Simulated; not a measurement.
**Al2O3: energy landscapes**

This session takes Al2O3 and sets out to strain the cell along the Voigt pattern (0, 1, 0, 0, 0, 0) and strain the cell along the Voigt pattern (0, 0, 0, 1, 0, 0).

Computed with an electronic-structure code (DFT r2SCAN, scalar-relativistic, plane waves, PAW, unless a step's input says otherwise).

2 further runs of the same task are left out: 2 set aside as unsound or not needed. Runs told in other sessions of the task aren't counted.

**1. Starting point**

Symmetry: P-6m2, No. 187, hexagonal system. The conventional cell has a = 2.856 Å, b = 2.856 Å, c = 7.661 Å, α = 90.00°, β = 90.00°, γ = 120.00°. Al (site symmetry 3m) has 6 O at 1.78 to 2.15 Å in its first shell of neighbours. Around O (site symmetry 3m) lie 3 Al at 1.78 Å. O (site symmetry -6m2) is surrounded by 6 Al at 2.15 Å.

As a file:

```cif
data_structure
_symmetry_space_group_name_H-M 'P 1'
_symmetry_Int_Tables_number 1
_cell_length_a 2.8557
_cell_length_b 2.8557
_cell_length_c 7.6613
_cell_angle_alpha 90.000
_cell_angle_beta 90.000
_cell_angle_gamma 120.000
_cell_volume 54.11
loop_
_atom_site_label
_atom_site_type_symbol
_atom_site_fract_x
_atom_site_fract_y
_atom_site_fract_z
_atom_site_occupancy
Al1 Al 0.00000 0.00000 0.18094 1
Al2 Al 0.00000 0.00000 0.81906 1
O1 O 0.33333 0.66667 0.26801 1
O2 O 0.66667 0.33333 0.00000 1
O3 O 0.33333 0.66667 0.73199 1
```

It goes back to an entry of the Materials Project, which need not be the stable form.

This cell was relaxed beforehand with the same method: volume 10.82 Å³/atom, gap on the mesh 5.66 eV.

**2. Setting up energy and stress against strain**

The cell is strained by ε times the Voigt pattern (0, 1, 0, 0, 0, 0) (xx, yy, zz, yz, xz, xy; engineering shear), with fractional coordinates fixed (clamped ions). The stress on the pattern is the sum of the stress components weighted by it, tension positive.

**3. At ε = -0.1000**

The input, input.yaml:

```yaml
crystal:
  lattice:
    - [2.8556683654, 0.0, 0.0]
    - [-1.4278341827, 2.2257732143, 0.0]
    - [0.0, 0.0, 7.6612881545]
  atoms:
    - { symbol: Al, position: [0.0, 0.0, 0.1809441335] }
    - { symbol: Al, position: [0.0, 0.0, 0.8190558665] }
    - { symbol: O, position: [0.3333333333, 0.6666666667, 0.2680062644] }
    - { symbol: O, position: [0.6666666667, 0.3333333333, 0.0] }
    - { symbol: O, position: [0.3333333333, 0.6666666667, 0.7319937356] }
basis:
  ecutwfc: 500
kpoints:
  mp_grid: { grid: [12, 12, 4] }
hamiltonian:
  xc: r2scan
scf:
  occupations: { method: gaussian, width: 0.05 }
output:
  forces: true
  stress: true
  eigenvalues: true
```

On the command line:

```sh
$ dft run input.yaml --threads 1 --pin off --max-ram 2560MiB --backend cpu --events-out ev --progress --plain --runs-dir out
```

Log, shortened:

```text
Warning: RAYON_NUM_THREADS=1 ignored (pool sized by the plan → 1); use --threads N
[...]
Pseudopotentials: kind: paw
Pseudopotential: Al, paw, valence charge 3, recommended cutoff 500 eV (meta_gga), Al.paw
Pseudopotential: O, paw, valence charge 6, recommended cutoff 500 eV (meta_gga), O.paw
Functional definition: r2SCAN
[...]
Crystal: 5 atoms, lattice volume = 48.696 Å³
Basis set: ecut = 500 eV, 1227 PW (Γ), exchange–correlation on 96×80×240 points (64 copies of the dense FFT grid, shifted against one another)
Bands: 17, of which v1, the nominal top of the filled ones, is band 12 counted from 1 (11 counted from 0)
Symmetry: 4 space group operations
Space group: Amm2 (ITA 38), of the structure as read, at distance tolerance 3.7e-5 Å
[...]
E sigma→0 (E₀):  -2793.049566 eV
Fermi energy:    8.383595 eV
[...]
--- Forces (eV/Å), atoms counted from 1 ---
  atom   1  Al    -0.00000000    -2.62869996    -1.67759309
  atom   2  Al    -0.00000000    -2.62869996     1.67759309
  atom   3  O     -0.00000000     2.17855681     1.73496903
  atom   4  O      0.00000000     0.90026701     0.00000000
  atom   5  O     -0.00000000     2.17855681    -1.73496903
[...]
--- Stress (GPa, compression-positive) ---
       19.299409       0.000000       0.000000
        0.000000      65.712406       0.000000
        0.000000       0.000000       8.053082
  P = ⅓ Tr σ = 31.0216 GPa (310.216 kbar)
--- Band table (eV; the first three rows and the last of 129) ---
  k-point 0: bands = ["-15.7579", "-14.5987", "-13.2568", "-0.9590", "2.0825", "3.0736", "3.3408", "3.6744", "3.8608", "4.3363", "4.5561", "4.7967", "11.9249", "14.5153", "15.7713", "17.1760"]
[...]
```

Run time: 42 s. Hardware: 1 thread of Intel Xeon at 2.50GHz (Skylake/Cascade Lake), shared host; peak memory 0.55 GiB.

**4. ε = 0.0750**

Edit input.yaml of step 3 so:

```diff
@@ -3,3 +3,3 @@
     - [2.8556683654, 0.0, 0.0]
-    - [-1.4278341827, 2.2257732143, 0.0]
+    - [-1.4278341827, 2.6585624504, 0.0]
     - [0.0, 0.0, 7.6612881545]
```

On the command line:

```sh
$ dft run input.yaml --threads 1 --pin off --max-ram 2560MiB --backend cpu --events-out ev --progress --plain --runs-dir out
```

Log, shortened:

```text
Warning: RAYON_NUM_THREADS=1 ignored (pool sized by the plan → 1); use --threads N
[...]
[... 4 set-up lines as earlier in the session ...]
[...]
Crystal: 5 atoms, lattice volume = 58.164 Å³
[...]
  atom   5  O      0.00000000    -0.25411701     0.70946988
[...]
--- Stress (GPa, compression-positive) ---
       -8.510638       0.000000       0.000000
        0.000000     -27.950026       0.000000
        0.000000       0.000000      -2.766335
  P = ⅓ Tr σ = -13.0757 GPa (-130.757 kbar)
--- Band table (eV; the first three rows and the last of 129) ---
  k-point 0: bands = ["-16.0819", "-14.9889", "-13.9872", "-1.3635", "1.1648", "1.5304", "1.8547", "1.9411", "2.2272", "2.4725", "2.7850", "3.3740", "8.1012", "11.0887", "11.7385", "14.7755"]
[...]
```

Run time: 50 s. Hardware: 1 thread of Intel Xeon at 2.50GHz (Skylake/Cascade Lake), shared host; peak memory 0.57 GiB.

**5. ε = -0.0500**

Edit input.yaml of step 4 so:

```diff
@@ -3,3 +3,3 @@
     - [2.8556683654, 0.0, 0.0]
-    - [-1.4278341827, 2.6585624504, 0.0]
+    - [-1.4278341827, 2.3494272817, 0.0]
     - [0.0, 0.0, 7.6612881545]
```

On the command line:

```sh
$ dft run input.yaml --threads 1 --pin off --max-ram 2560MiB --backend cpu --events-out ev --progress --plain --runs-dir out
```

Log, shortened:

```text
[...]
SCF converged after 8 iterations
Free energy (F): -2793.822455 eV
[...]
E sigma→0 (E₀):  -2793.822455 eV
Fermi energy:    7.589566 eV
[...]
--- Forces (eV/Å), atoms counted from 1 ---
  atom   1  Al    -0.00000000    -0.99976186    -0.69219196
  atom   2  Al    -0.00000000    -0.99976186     0.69219196
  atom   3  O      0.00000000     0.74701195     0.71354494
[...]
--- Stress (GPa, compression-positive) ---
        8.213047       0.000000       0.000000
        0.000000      27.776445       0.000000
        0.000000       0.000000       3.108897
  P = ⅓ Tr σ = 13.0328 GPa (130.328 kbar)
--- Band table (eV; the first three rows and the last of 129) ---
  k-point 0: bands = ["-15.8702", "-14.7286", "-13.4849", "-1.0934", "1.8085", "2.6642", "2.9392", "2.9580", "3.2022", "3.7862", "4.0153", "4.1721", "10.7814", "13.4918", "14.5973", "16.4752"]
[...]
```

Wall time 46 s (1 thread of Intel Xeon at 2.50GHz (Skylake/Cascade Lake), shared host); peak memory 0.57 GiB.

**6. Point ε = 0.0250**

Edit input.yaml of step 5 so:

```diff
@@ -3,3 +3,3 @@
     - [2.8556683654, 0.0, 0.0]
-    - [-1.4278341827, 2.3494272817, 0.0]
+    - [-1.4278341827, 2.5349083829, 0.0]
     - [0.0, 0.0, 7.6612881545]
```

On the command line:

```sh
$ dft run input.yaml --threads 1 --pin off --max-ram 2560MiB --backend cpu --events-out ev --progress --plain --runs-dir out
```

Log, shortened:

```text
Warning: RAYON_NUM_THREADS=1 ignored (pool sized by the plan → 1); use --threads N
[...]
[... 4 set-up lines as earlier in the session ...]
[...]
Crystal: 5 atoms, lattice volume = 55.459 Å³
[...]
  atom   5  O     -0.00000000    -0.18057392     0.27499793
[...]
--- Stress (GPa, compression-positive) ---
       -3.275048      -0.000000       0.000000
       -0.000000     -10.889712       0.000000
        0.000000       0.000000      -1.110743
  P = ⅓ Tr σ = -5.0918 GPa (-50.918 kbar)
--- Band table (eV; the first three rows and the last of 129) ---
  k-point 0: bands = ["-16.0056", "-14.8922", "-13.7947", "-1.2629", "1.4216", "2.0469", "2.1882", "2.3426", "2.4704", "3.0235", "3.1330", "3.6774", "9.1338", "12.0366", "12.8712", "15.4658"]
[...]
```

It took 47 s on 1 thread of Intel Xeon at 2.50GHz (Skylake/Cascade Lake), shared host; peak memory 0.57 GiB.

**7. Point ε = 0.1000**

Edit input.yaml of step 6 so:

```diff
@@ -3,3 +3,3 @@
     - [2.8556683654, 0.0, 0.0]
-    - [-1.4278341827, 2.5349083829, 0.0]
+    - [-1.4278341827, 2.7203894841, 0.0]
     - [0.0, 0.0, 7.6612881545]
```

On the command line:

```sh
$ dft run input.yaml --threads 1 --pin off --max-ram 2560MiB --backend cpu --events-out ev --progress --plain --runs-dir out
```

Log, shortened:

```text
Warning: RAYON_NUM_THREADS=1 ignored (pool sized by the plan → 1); use --threads N
[...]
[... 4 set-up lines as earlier in the session ...]
[...]
Crystal: 5 atoms, lattice volume = 59.517 Å³
[...]
  atom   5  O      0.00000000    -0.17864324     0.88227999
[...]
--- Stress (GPa, compression-positive) ---
      -10.577420       0.000000       0.000000
        0.000000     -34.533447       0.000000
        0.000000       0.000000      -3.396774
  P = ⅓ Tr σ = -16.1692 GPa (-161.692 kbar)
--- Band table (eV; the first three rows and the last of 129) ---
  k-point 0: bands = ["-16.1177", "-15.0350", "-14.0808", "-1.4122", "1.0298", "1.2979", "1.6331", "1.8338", "2.1222", "2.2272", "2.6316", "3.2268", "7.6099", "10.6195", "11.1831", "14.4207"]
[...]
```

Run time: 49 s. Hardware: 1 thread of Intel Xeon at 2.50GHz (Skylake/Cascade Lake), shared host; peak memory 0.58 GiB.

**8. At ε = -0.0750**

Edit input.yaml of step 7 so:

```diff
@@ -3,3 +3,3 @@
     - [2.8556683654, 0.0, 0.0]
-    - [-1.4278341827, 2.7203894841, 0.0]
+    - [-1.4278341827, 2.287600248, 0.0]
     - [0.0, 0.0, 7.6612881545]
```

On the command line:

```sh
$ dft run input.yaml --threads 1 --pin off --max-ram 2560MiB --backend cpu --events-out ev --progress --plain --runs-dir out
```

Log, shortened:

```text
[...]
SCF converged after 8 iterations
Free energy (F): -2793.515936 eV
[...]
E sigma→0 (E₀):  -2793.515936 eV
Fermi energy:    7.980638 eV
[...]
--- Forces (eV/Å), atoms counted from 1 ---
  atom   1  Al     0.00000000    -1.72171670    -1.14070695
  atom   2  Al     0.00000000    -1.72171670     1.14070695
  atom   3  O      0.00000000     1.36239077     1.17735448
[...]
--- Stress (GPa, compression-positive) ---
       13.336673       0.000000       0.000000
        0.000000      45.288124       0.000000
        0.000000       0.000000       5.289084
  P = ⅓ Tr σ = 21.3046 GPa (213.046 kbar)
--- Band table (eV; the first three rows and the last of 129) ---
  k-point 0: bands = ["-15.8169", "-14.6665", "-13.3737", "-1.0290", "1.9431", "2.8582", "3.1297", "3.3041", "3.5241", "4.0478", "4.3556", "4.3933", "11.3495", "13.9955", "15.1801", "16.8196"]
[...]
```

It took 44 s on 1 thread of Intel Xeon at 2.50GHz (Skylake/Cascade Lake), shared host; peak memory 0.53 GiB.

**9. Results of the scan**

All points in order; energies are free energies above the reference cell:

```
      ε  ΔE (meV/atom)  stress on the pattern (GPa)  pressure (GPa)  gap on the mesh (eV)
-0.1000          199.0                       -65.71            31.0                  7.08
-0.0750          105.7                       -45.29            21.3                  6.74
-0.0500           44.4                       -27.78            13.0                  6.38
 0.0000            0.0                         0.00             0.0                  5.66
 0.0250            9.4                        10.89            -5.1                  5.30
 0.0750           76.6                        27.95           -13.1                  4.59
 0.1000          129.5                        34.53           -16.2                  4.25
```

**10. The scan: a strain scan**

The cell is strained by ε times the Voigt pattern (0, 0, 0, 1, 0, 0) (xx, yy, zz, yz, xz, xy; engineering shear), with fractional coordinates fixed (clamped ions). The stress on the pattern is the sum of the stress components weighted by it, tension positive.

**11. ε = -0.1500**

Edit input.yaml of step 8 so:

```diff
@@ -3,4 +3,4 @@
     - [2.8556683654, 0.0, 0.0]
-    - [-1.4278341827, 2.287600248, 0.0]
-    - [0.0, 0.0, 7.6612881545]
+    - [-1.4278341827, 2.4730813492, -0.1854811012]
+    - [0.0, -0.5745966116, 7.6612881545]
   atoms:
@@ -23 +23,5 @@
   eigenvalues: true
+  write_density: true
+  write_potential: true
+  elf: true
+  volumetric_format: npy
```

On the command line:

```sh
$ dft run input.yaml --threads 1 --pin off --max-ram 2560MiB --backend cpu --events-out ev --progress --plain --runs-dir out
```

Log:

```text
Warning: RAYON_NUM_THREADS=1 ignored (pool sized by the plan → 1); use --threads N
Engine: dft, x86_64-unknown-linux-gnu
[... 4 set-up lines as earlier in the session ...]
  parameter k0 = 0.174
  parameter k1 = 0.065
  parameter a1 = 4.9479
  exchange = r2scan_x(k0 = k0, k1 = k1, a1 = a1)
  correlation = r2scan_c
Crystal: 5 atoms, lattice volume = 53.802 Å³
Basis set: ecut = 500 eV, 1353 PW (Γ), exchange–correlation on 96×96×240 points (64 copies of the dense FFT grid, shifted against one another)
Bands: 17, of which v1, the nominal top of the filled ones, is band 12 counted from 1 (11 counted from 0)
Symmetry: 2 space group operations
Space group: Cm (ITA 8), of the structure as read, at distance tolerance 3.8e-5 Å
k-points: 164 of 576 (time reversal used)
Non-local potential: Al, projectors of the file, l = 0: 2, l = 1: 2, l = 2: 1
Non-local potential: O, projectors of the file, l = 0: 2, l = 1: 2, l = 2: 1
PAW form: soft (Blöchl's): semilocal exchange-correlation on the pseudo side does not see the compensation charge
PAW frozen core: Al, regenerated for the run's functional (the file was generated under x = pbe(κ = 0.804, μ = 0.2195149727645171), c = pbe(β = 0.06672455060314922))
PAW frozen core: O, regenerated for the run's functional (the file was generated under x = pbe(κ = 0.804, μ = 0.2195149727645171), c = pbe(β = 0.06672455060314922))
PAW one-centre angular grid: Al, 302 points (default); XC on 160 Gauss nodes
PAW one-centre angular grid: O, 302 points (default); XC on 160 Gauss nodes
Initial density: superposition of atomic densities (neutral atoms: chi_scale 0, normalization atom), corrected by the library's trained network
Initial wavefunctions: pseudopotential atomic-orbital guess
Functional: x = r2scan, c = r2scan; τ floored in thin density (d = 2e-4 eV/Å³)
SCF iter   1: F=—  HF=-2793.528327 eV  |F-HF|=—  |Δ(HF+E_count)|=         —  Δρ=8.66e-3  dr2=5.60e-2  dr2_τ=3.31e-1  ethr=1.77e-3  ⟨swp⟩=6.7  Hψ=18114  notcnv=0
preconditioner: auto → none  [insulator: Δε(μ)=5.512 eV  Ē_g=17.680 eV  σ=0.050 eV  W_gap=1.00  n_scr=4 (ndim 8)  ℏωp=24.8 eV  f_vac=0.145  D(μ)=0.00/eV (n_scr^D=0)  ε∞_Penn≈3.0]
SCF iter   2: F=—  HF=-2793.761085 eV  |F-HF|=—  |Δ(HF+E_count)|=   2.33e-1  Δρ=6.34e-3  dr2=1.11e-2  dr2_τ=1.96e-3  ethr=2.33e-4  ⟨swp⟩=3.0  Hψ=7339  notcnv=0  defer=164
SCF iter   3: F=—  HF=-2793.760365 eV  |F-HF|=—  |Δ(HF+E_count)|=   7.20e-4  Δρ=3.06e-3  dr2=3.00e-3  dr2_τ=4.51e-4  ethr=4.62e-5  ⟨swp⟩=2.7  Hψ=5247  notcnv=0  defer=164
SCF iter   4: F=—  HF=-2793.759956 eV  |F-HF|=—  |Δ(HF+E_count)|=   4.09e-4  Δρ=8.77e-4  dr2=3.09e-4  dr2_τ=6.47e-5  ethr=1.25e-5  ⟨swp⟩=2.6  Hψ=4871  notcnv=0  defer=164
SCF iter   5: F=—  HF=-2793.759905 eV  |F-HF|=—  |Δ(HF+E_count)|=   5.14e-5  Δρ=1.73e-4  dr2=6.04e-6  dr2_τ=1.12e-6  ethr=1.29e-6  ⟨swp⟩=2.6  Hψ=4536  notcnv=0  defer=164
SCF iter   6: F=—  HF=-2793.759906 eV  |F-HF|=—  |Δ(HF+E_count)|=   1.43e-6  Δρ=5.74e-5  dr2=1.39e-6  dr2_τ=1.38e-7  ethr=2.52e-8  ⟨swp⟩=2.5  Hψ=5197  notcnv=0  defer=164
SCF iter   7: F=-2793.759907 eV  HF=-2793.759907 eV  |F-HF|=5.66e-9  |Δ(HF+E_count)|=   1.43e-7  Δρ=1.50e-5  dr2=7.62e-8  dr2_τ=5.05e-9  ethr=4.17e-10  ⟨swp⟩=14.2  Hψ=24867  notcnv=0
SCF 1 converged in 7 iterations: F = -2793.759907 eV  dr2 = 7.62e-8
SCF converged after 7 iterations
Free energy (F): -2793.759907 eV
Harris-Foulkes:  -2793.759907 eV  (|F-HF|=5.66e-9)
Internal energy: -2793.759907 eV  (E = F + TS)
E sigma→0 (E₀):  -2793.759907 eV
Fermi energy:    6.905527 eV
--- Per-component energies (eV) ---
  E_band       = -60.462666
  E_kinetic    = 594.008420
  E_local      = -1555.072981  (includes V_loc(G=0)·N_el)
  E_nonlocal   = 160.244803
  E_hartree    = 612.596484
  E_xc         = -299.649400
  E_vxc        = -388.608639  (∫ρ·V_xc dr)
  E_paw        = -1428.362057  (= ΣΔE_a)
  E_vpaw       = -120.332511  (= ΣTr[D̂ρ^β])
  E_aug_tail   = 0.003115  (compensation charges beyond the density's cutoff)
  E_vtau       = 24.109416  (kinetic-family band-sum trace: ∫τ·v_τ [+ j·A + Jᵃ·Aᵃ] dr)
  E_ewald      = -877.312251
  E_core_change = -0.216039  (= ΣΔE_core)
  E_smearing   = -0.000000  (= −TS)
  E_closure    = -0.000000  (closes the sum)
  Σ components = -2793.759907   (vs F -2793.759907, Δ=0.00e0)
--- Forces (eV/Å), atoms counted from 1 ---
  atom   1  Al     0.00000000    -2.38596953     0.18685580
  atom   2  Al     0.00000000     1.82840358    -0.09664556
  atom   3  O      0.00000000     2.57362308     0.25651792
  atom   4  O      0.00000000     0.21988541    -0.01867575
  atom   5  O      0.00000000    -2.23593458    -0.32806547
  max |Σ_I F_I| component: 1.31e-5 eV/Å
--- Stress (GPa, compression-positive) ---
        1.930111       0.000000      -0.000000
        0.000000       4.346489      11.350267
       -0.000000      11.350173       3.703050
  P = ⅓ Tr σ = 3.3266 GPa (33.266 kbar)
--- Band table (eV; the first three rows and the last of 164) ---
  k-point 0: bands = ["-15.9781", "-14.7674", "-13.6113", "-1.1664", "1.6494", "2.3597", "2.3945", "2.5402", "2.5554", "3.4045", "3.4534", "3.9704", "9.6519", "12.6016", "13.3753", "15.9031", "19.1221"]
  k-point 1: bands = ["-15.9745", "-14.7789", "-13.6019", "-1.2183", "1.8399", "2.3619", "2.3957", "2.5374", "2.5540", "3.4013", "3.4539", "3.7792", "9.8495", "12.3469", "13.3609", "16.1192", "19.2196"]
  k-point 2: bands = ["-15.9709", "-14.7904", "-13.5926", "-1.2671", "2.0660", "2.3641", "2.3978", "2.5346", "2.5523", "3.3860", "3.4545", "3.5634", "10.0790", "12.0668", "13.3536", "16.3240", "19.3826"]
  k-point 163: bands = ["-14.2623", "-13.7131", "-13.3403", "-1.5696", "-1.3939", "-0.4494", "0.4684", "0.8360", "1.6153", "1.9588", "3.3890", "3.8714", "14.0839", "15.0124", "15.5170", "15.9673", "17.3373"]
```

It took 79 s on 1 thread of Intel Xeon at 2.50GHz (Skylake/Cascade Lake), shared host; peak memory 0.58 GiB.

The maps below are laid out on this run's own conventional cell (a, b, c = 4.960, 2.856, 7.683 Å).

Density in a lattice plane of the grid's cell (edges 4.96 and 7.68 Å, at 0.000 of the third edge), which holds Al and O.

Values in e/Å³, 12 rows by 8 columns:
```
0.11 0.14 0.11 0.12 0.40 1.72 0.83 0.19
0.05 0.15 0.58 0.98 0.37 0.18 0.14 0.10
0.06 0.42 3.80 6.51 0.76 0.09 0.11 0.15
0.07 0.26 2.02 2.33 0.25 0.04 0.06 0.09
0.02 0.05 0.14 0.12 0.03 0.01 0.02 0.02
0.01 0.01 0.01 0.02 0.01 0.00 0.00 0.00
0.02 0.02 0.08 0.15 0.07 0.02 0.01 0.02
0.07 0.17 1.34 2.98 0.45 0.06 0.05 0.08
0.06 0.47 4.49 5.97 0.65 0.09 0.11 0.16
0.05 0.23 0.85 0.79 0.23 0.15 0.19 0.12
0.11 0.14 0.12 0.10 0.24 1.33 1.35 0.34
0.14 0.15 0.09 0.07 0.65 6.57 4.29 0.39
```
Columns run along the first of these edges and rows up along the second, over one cell in 8 and 12 even steps from the bottom left corner. Atoms in the plane (fractional): Al at (1.00, 0.18), Al at (1.00, 0.82), O at (0.33, 0.27), O at (0.67, 0.00), O at (0.33, 0.73).

ELF in the same plane.

Ten even steps from '0' (0.00) to '9' (0.87):
```
1110000279889852
0000111026887520
0003677411221100
0038999962000000
0189845883000000
0289967972000000
0269999851000000
0147887520000000
0012221000000000
0000000000000000
0000012210000000
0003688752000000
0037999973000000
0169977984000000
0079835883000000
0049989862000000
0016776411222200
0001111026888861
1110000169889973
1110000388538962
```
Columns run along the first of these edges and rows up along the second, over one cell in 16 and 20 even steps from the bottom left corner. Atoms in the plane (fractional): Al at (1.00, 0.18), Al at (1.00, 0.82), O at (0.33, 0.27), O at (0.67, 0.00), O at (0.33, 0.73).

Both are smooth fields of the valence electrons: close to the nuclei they are not physical.

The highest ELF values outside the cores: 0.87 beside O, off the lines to its neighbours, 0.6 Å from O; 0.87 on the O–Al line, 0.7 Å from O; 0.85 in the shell around O, 0.7 Å from O.

(Part 1 of 2 ends here.)
